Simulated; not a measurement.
# Tl: a listed cell, distorted in several ways

Aim: see how energy, forces, stress and gap of Tl answer to random distortions, further strains and shifts, swapped elements, distortions that keep the symmetry. Nothing is relaxed unless a step says so.

Program: an electronic-structure code. Level of theory: DFT PBE, scalar-relativistic, plane waves, PAW. These are calculated values, not measurements.

1 further run of the same task is left out (it didn't finish).

### 1 The system as given

The structure is hexagonal, space group P6_3/mmc (No. 194). Conventional cell: a = 3.509 Å, b = 3.509 Å, c = 11.266 Å, α = 90.00°, β = 90.00°, γ = 120.00°. Tl (site symmetry -3m) is surrounded by 12 Tl at 3.47 to 3.51 Å. Tl (site symmetry -6m2) is surrounded by 12 Tl at 3.47 to 3.51 Å.

As a file:

```cif
data_structure
_symmetry_space_group_name_H-M 'P6_3/mmc'
_symmetry_Int_Tables_number 194
_cell_length_a 3.5086
_cell_length_b 3.5086
_cell_length_c 11.2656
_cell_angle_alpha 90.000
_cell_angle_beta 90.000
_cell_angle_gamma 120.000
_cell_volume 120.11
loop_
_atom_site_label
_atom_site_type_symbol
_atom_site_symmetry_multiplicity
_atom_site_Wyckoff_symbol
_atom_site_fract_x
_atom_site_fract_y
_atom_site_fract_z
_atom_site_occupancy
Tl1 Tl 2 a 0.00000 0.00000 0.00000 1
Tl2 Tl 2 c 0.33333 0.66667 0.25000 1
```

The structure comes from the Materials Project (structure only).

### 2 A distortion that keeps the symmetry

The change: strain xx, yy, zz, yz, xz, xy = +1.6, +1.6, -4.4, +0.0, +0.0, +0.0 %.

Contents of input.yaml:

```yaml
crystal:
  lattice:
    - [3.5653722472, 0.0, 0.0]
    - [-1.7826861236, 3.08770294, 0.0]
    - [0.0, 0.0, 10.7718331791]
  atoms:
    - { symbol: Tl, position: [0.0, 0.0, 0.0] }
    - { symbol: Tl, position: [0.33333333, 0.66666667, 0.25] }
    - { symbol: Tl, position: [0.0, 0.0, 0.5] }
    - { symbol: Tl, position: [0.66666667, 0.33333333, 0.75] }
basis:
  ecutwfc: 420
kpoints:
  mp_grid: { grid: [15, 15, 4] }
hamiltonian:
  xc: pbe
scf:
  occupations: { method: gaussian, width: 0.1 }
output:
  forces: true
  stress: true
  eigenvalues: true
```

The run is started by

```console
dft run input.yaml --threads 1 --pin off --max-ram 1331MiB --backend cpu --events-out ev --progress --plain --runs-dir out
```

The program printed, shortened:

```text
Warning: RAYON_NUM_THREADS=1 ignored (pool sized by the plan → 1); use --threads N
[...]
Pseudopotentials: kind: paw
Pseudopotential: Tl, paw, valence charge 13, recommended cutoff 420 eV (normal), Tl.paw
Functional definition: PBE
[...]
Crystal: 4 atoms, lattice volume = 118.585 Å³
Basis set: ecut = 420 eV, 2275 PW (Γ), exchange–correlation on 48×48×150 points (8 copies of the dense FFT grid, shifted against one another)
Bands: 32, of which v1, the nominal top of the filled ones, is band 26 counted from 1 (25 counted from 0)
Symmetry: 24 space group operations
Space group: P63/mmc (ITA 194), of the structure as read, at distance tolerance 4.9e-5 Å
k-points: 81 of 900
[...]
SCF iter   1: F=—  HF=-45776.499858 eV  |F-HF|=—  |Δ(HF+E_count)|=         —  Δρ=8.10e-4  dr2=1.04e-3  ethr=1.77e-3  ⟨swp⟩=6.3  Hψ=11218  notcnv=0
[...]
SCF iter   6: F=-45776.496678 eV  HF=-45776.496678 eV  |F-HF|=3.01e-9  |Δ(HF+E_count)|=   1.82e-8  Δρ=4.84e-6  dr2=3.49e-8  ethr=1.92e-10  ⟨swp⟩=6.6  Hψ=9708  notcnv=0
[...]
SCF converged after 6 iterations
Free energy (F): -45776.496678 eV
[...]
E sigma→0 (E₀):  -45776.491400 eV
Entropy (-TS):   -0.010556 eV (-2.639 meV/atom)
Fermi energy:    9.926077 eV
[...]
--- Forces (eV/Å), atoms counted from 1 ---
  atom   1  Tl    -0.00000000     0.00000000     0.00000000
  atom   2  Tl    -0.00000000     0.00000000     0.00000000
  atom   3  Tl    -0.00000000    -0.00000000     0.00000000
  atom   4  Tl    -0.00000000     0.00000000     0.00000000
[...]
--- Stress (GPa, compression-positive) ---
        1.591904       0.000000       0.000000
        0.000000       1.591904       0.000000
        0.000000       0.000000       2.009241
  P = ⅓ Tr σ = 1.7310 GPa (17.310 kbar)
--- Band table (eV; the first three rows and the last of 81) ---
[...]
```

It took 15 s on 1 thread of an Arm CPU, shared host; peak memory 0.47 GiB.

### 3 One element swapped, cell strained: Tl → In, first probe

Against the listed cell: In takes all sites of Tl, and lengths are scaled by 0.988 as a first guess of the size; strain xx, yy, zz, yz, xz, xy = -0.5, -0.5, +1.0, +0.0, +0.0, +0.0 %.

Contents of input.yaml:

```yaml
crystal:
  lattice:
    - [3.4469250466, 0.0, 0.0]
    - [-1.7234625233, 2.9851246552, 0.0]
    - [0.0, 0.0, 11.234343121]
  atoms:
    - { symbol: In, position: [0.0, 0.0, 0.0] }
    - { symbol: In, position: [0.33333333, 0.66666667, 0.25] }
    - { symbol: In, position: [0.0, 0.0, 0.5] }
    - { symbol: In, position: [0.66666667, 0.33333333, 0.75] }
basis:
  ecutwfc: 420
kpoints:
  mp_grid: { grid: [6, 6, 2] }
hamiltonian:
  xc: pbe
scf:
  occupations: { method: gaussian, width: 0.1 }
output:
  forces: true
  stress: true
  eigenvalues: true
```

The run is started by

```console
dft run input.yaml --threads 1 --pin off --max-ram 1331MiB --backend cpu --events-out ev --progress --plain --runs-dir out
```

The program printed, shortened:

```text
Warning: RAYON_NUM_THREADS=1 ignored (pool sized by the plan → 1); use --threads N
[...]
Pseudopotentials: kind: paw
Pseudopotential: In, paw, valence charge 13, recommended cutoff 420 eV (normal), In.paw
Functional definition: PBE
[...]
Crystal: 4 atoms, lattice volume = 115.596 Å³
Basis set: ecut = 420 eV, 2233 PW (Γ), exchange–correlation on 48×48×160 points (8 copies of the dense FFT grid, shifted against one another)
Bands: 32, of which v1, the nominal top of the filled ones, is band 26 counted from 1 (25 counted from 0)
Symmetry: 24 space group operations
Space group: P63/mmc (ITA 194), of the structure as read, at distance tolerance 4.9e-5 Å
k-points: 14 of 72
[...]
SCF iter   1: F=—  HF=-22391.416418 eV  |F-HF|=—  |Δ(HF+E_count)|=         —  Δρ=1.81e-3  dr2=3.44e-3  ethr=1.77e-3  ⟨swp⟩=6.2  Hψ=1833  notcnv=0
[...]
SCF iter   7: F=-22391.412139 eV  HF=-22391.412139 eV  |F-HF|=2.78e-8  |Δ(HF+E_count)|=   2.18e-7  Δρ=6.19e-6  dr2=2.72e-8  ethr=1.92e-10  ⟨swp⟩=6.7  Hψ=1613  notcnv=0
[...]
SCF converged after 7 iterations
Free energy (F): -22391.412139 eV
[...]
E sigma→0 (E₀):  -22391.407740 eV
Entropy (-TS):   -0.008798 eV (-2.199 meV/atom)
Fermi energy:    8.894169 eV
[...]
--- Forces (eV/Å), atoms counted from 1 ---
  atom   1  In     0.00000000    -0.00000000    -0.00000000
  atom   2  In    -0.00000000     0.00000000     0.00000000
  atom   3  In     0.00000000     0.00000000     0.00000000
  atom   4  In    -0.00000000    -0.00000000     0.00000000
[...]
--- Stress (GPa, compression-positive) ---
       -2.293944      -0.000000       0.000000
        0.000000      -2.293944       0.000000
        0.000000       0.000000      -1.196287
  P = ⅓ Tr σ = -1.9281 GPa (-19.281 kbar)
--- Band table (eV; the first three rows and the last of 14) ---
[...]
```

Wall time 3.3 s (1 thread of an Arm CPU, shared host); peak memory 0.34 GiB.

### 4 Substitution of an element, cell strained: Tl → In

input.yaml, as its differences from that of step 3:

```diff
@@ -13,3 +13,3 @@
 kpoints:
-  mp_grid: { grid: [6, 6, 2] }
+  mp_grid: { grid: [15, 15, 4] }
 hamiltonian:
@@ -22 +22,6 @@
   eigenvalues: true
+  populations: true
+  write_density: true
+  write_potential: true
+  elf: true
+  volumetric_format: npy
```

The run is started by

```console
dft run input.yaml --threads 1 --pin off --max-ram 1331MiB --backend cpu --events-out ev --progress --plain --runs-dir out
```

The program printed, shortened:

```text
Warning: RAYON_NUM_THREADS=1 ignored (pool sized by the plan → 1); use --threads N
[...]
Pseudopotentials: kind: paw
Pseudopotential: In, paw, valence charge 13, recommended cutoff 420 eV (normal), In.paw
Functional definition: PBE
[...]
Crystal: 4 atoms, lattice volume = 115.596 Å³
Basis set: ecut = 420 eV, 2233 PW (Γ), exchange–correlation on 48×48×160 points (8 copies of the dense FFT grid, shifted against one another)
Bands: 32, of which v1, the nominal top of the filled ones, is band 26 counted from 1 (25 counted from 0)
Symmetry: 24 space group operations
Space group: P63/mmc (ITA 194), of the structure as read, at distance tolerance 4.9e-5 Å
k-points: 81 of 900
[...]
SCF iter   1: F=—  HF=-22391.355798 eV  |F-HF|=—  |Δ(HF+E_count)|=         —  Δρ=1.32e-3  dr2=1.78e-3  ethr=1.77e-3  ⟨swp⟩=6.3  Hψ=10712  notcnv=0
[...]
SCF iter   7: F=-22391.351884 eV  HF=-22391.351884 eV  |F-HF|=4.28e-9  |Δ(HF+E_count)|=   1.63e-7  Δρ=2.61e-6  dr2=5.12e-9  ethr=1.92e-10  ⟨swp⟩=10.7  Hψ=18104  notcnv=0
[...]
SCF converged after 7 iterations
Free energy (F): -22391.351884 eV
[...]
E sigma→0 (E₀):  -22391.347019 eV
Entropy (-TS):   -0.009731 eV (-2.433 meV/atom)
Fermi energy:    8.912519 eV
[...]
--- Forces (eV/Å), atoms counted from 1 ---
  atom   1  In     0.00000000    -0.00000000     0.00000000
  atom   2  In     0.00000000     0.00000000     0.00000000
  atom   3  In     0.00000000     0.00000000     0.00000000
  atom   4  In    -0.00000000    -0.00000000     0.00000000
[...]
--- Stress (GPa, compression-positive) ---
       -1.587781       0.000000       0.000000
        0.000000      -1.587781       0.000000
        0.000000       0.000000      -1.341858
  P = ⅓ Tr σ = -1.5058 GPa (-15.058 kbar)
--- Band table (eV; the first three rows and the last of 81) ---
[...]
--- Löwdin populations: 4 sites ---
  site symbol       q [e]
     0     In     12.9767
     1     In     12.9890
     2     In     12.9767
     3     In     12.9890
  spilling = 0.001317 (of n_electrons = 52.000000)
```

Wall time 24 s (1 thread of an Arm CPU, shared host); peak memory 0.47 GiB.

By site:

```tsv
atom	Löwdin electrons
In1	12.98
In2	12.99
In3	12.98
In4	12.99
```

Density in a lattice plane of the grid's cell (edges 3.45 and 11.23 Å, at 0.000 of the third edge), which holds In.

Ten even steps from '0' (0.07 e/Å³) to '9' (12.95 e/Å³):
```
31000001
00000000
00000000
00000000
00000000
00000000
00000000
00000000
31000001
94000004
31000001
00000000
00000000
00000000
00000000
00000000
00000000
00000000
31000001
94000004
```
Columns run along the first of these edges and rows up along the second, over one cell in 8 and 20 even steps from the bottom left corner. Atoms in the plane (fractional): In at (0.00, 0.00), In at (0.00, 0.50).

ELF in the same plane.

Ten even steps from ' ' (0.00) to '@' (0.28):
```
==%%@@@@%%@@@@%%
@@@@@@%%##%%@@@@
%%%%%%@@@@@@%%%%
##%%@@%%%%%%@@%%
%%@@@@@@@@@@@@@@
##%%@@%%%%%%@@%%
%%%%%%@@@@@@%%%%
@@%%@@%%##%%@@%%
==%%@@@@%%@@@@%%
  ..@@@@%%@@@@..
==%%@@@@%%@@@@%%
@@%%@@%%##%%@@%%
%%%%%%@@@@@@%%%%
##%%@@%%%%%%@@%%
%%@@@@@@@@@@@@@@
##%%@@%%%%%%@@%%
%%%%%%@@@@@@%%%%
@@@@@@%%##%%@@@@
==%%@@@@%%@@@@%%
  ..@@@@%%@@@@..
```
Columns run along the first of these edges and rows up along the second, over one cell in 8 and 20 even steps from the bottom left corner. Atoms in the plane (fractional): In at (0.00, 0.00), In at (0.00, 0.50).

Both are smooth fields of the valence electrons: close to the nuclei they are not physical.

### 5 A run with other settings

input.yaml, as its differences from that of step 4:

```diff
@@ -13,3 +13,3 @@
 kpoints:
-  mp_grid: { grid: [15, 15, 4] }
+  mp_grid: { grid: [1, 1, 1] }
 hamiltonian:
@@ -18,10 +18,6 @@
   occupations: { method: gaussian, width: 0.1 }
+  max_iter: 60
 output:
   forces: true
+  eigenvalues: true
   stress: true
-  eigenvalues: true
-  populations: true
-  write_density: true
-  write_potential: true
-  elf: true
-  volumetric_format: npy
```

The run is started by

```console
dft run input.yaml --threads 1 --pin off --max-ram 1331MiB --backend cpu --events-out ev --progress --plain --runs-dir out
```

The program printed, shortened:

```text
Warning: RAYON_NUM_THREADS=1 ignored (pool sized by the plan → 1); use --threads N
[...]
Pseudopotentials: kind: paw
Pseudopotential: In, paw, valence charge 13, recommended cutoff 420 eV (normal), In.paw
Functional definition: PBE
[...]
Crystal: 4 atoms, lattice volume = 115.596 Å³
Basis set: ecut = 420 eV, 2233 PW (Γ), exchange–correlation on 48×48×160 points (8 copies of the dense FFT grid, shifted against one another)
Bands: 32, of which v1, the nominal top of the filled ones, is band 26 counted from 1 (25 counted from 0)
Symmetry: 24 space group operations
Space group: P63/mmc (ITA 194), of the structure as read, at distance tolerance 4.9e-5 Å
k-points: 1
[...]
SCF iter   1: F=—  HF=-22405.305962 eV  |F-HF|=—  |Δ(HF+E_count)|=         —  Δρ=1.35e-2  dr2=2.18e-1  ethr=1.77e-3  ⟨swp⟩=6.0  Hψ=137  notcnv=0
[...]
SCF iter   9: F=-22405.219295 eV  HF=-22405.219296 eV  |F-HF|=8.33e-8  |Δ(HF+E_count)|=   3.37e-8  Δρ=4.20e-6  dr2=9.39e-8  ethr=1.92e-10  ⟨swp⟩=9.0  Hψ=206  notcnv=0
[...]
SCF converged after 9 iterations
Free energy (F): -22405.219295 eV
[...]
E sigma→0 (E₀):  -22405.162900 eV
Entropy (-TS):   -0.112791 eV (-28.198 meV/atom)
Fermi energy:    11.805053 eV
[...]
--- Forces (eV/Å), atoms counted from 1 ---
  atom   1  In     0.00000000    -0.00000000    -0.00000000
  atom   2  In    -0.00000000     0.00000000     0.00000000
  atom   3  In     0.00000000     0.00000000    -0.00000000
  atom   4  In     0.00000000    -0.00000000     0.00000000
[...]
--- Stress (GPa, compression-positive) ---
      -67.253133       0.000000       0.000000
        0.000000     -67.253133       0.000000
        0.000000       0.000000      64.842123
  P = ⅓ Tr σ = -23.2214 GPa (-232.214 kbar)
--- Band table (eV) ---
[...]
```

Wall time 0.75 s (1 thread of an Arm CPU, shared host); peak memory 0.27 GiB.

(Part 1 of 2 ends here.)
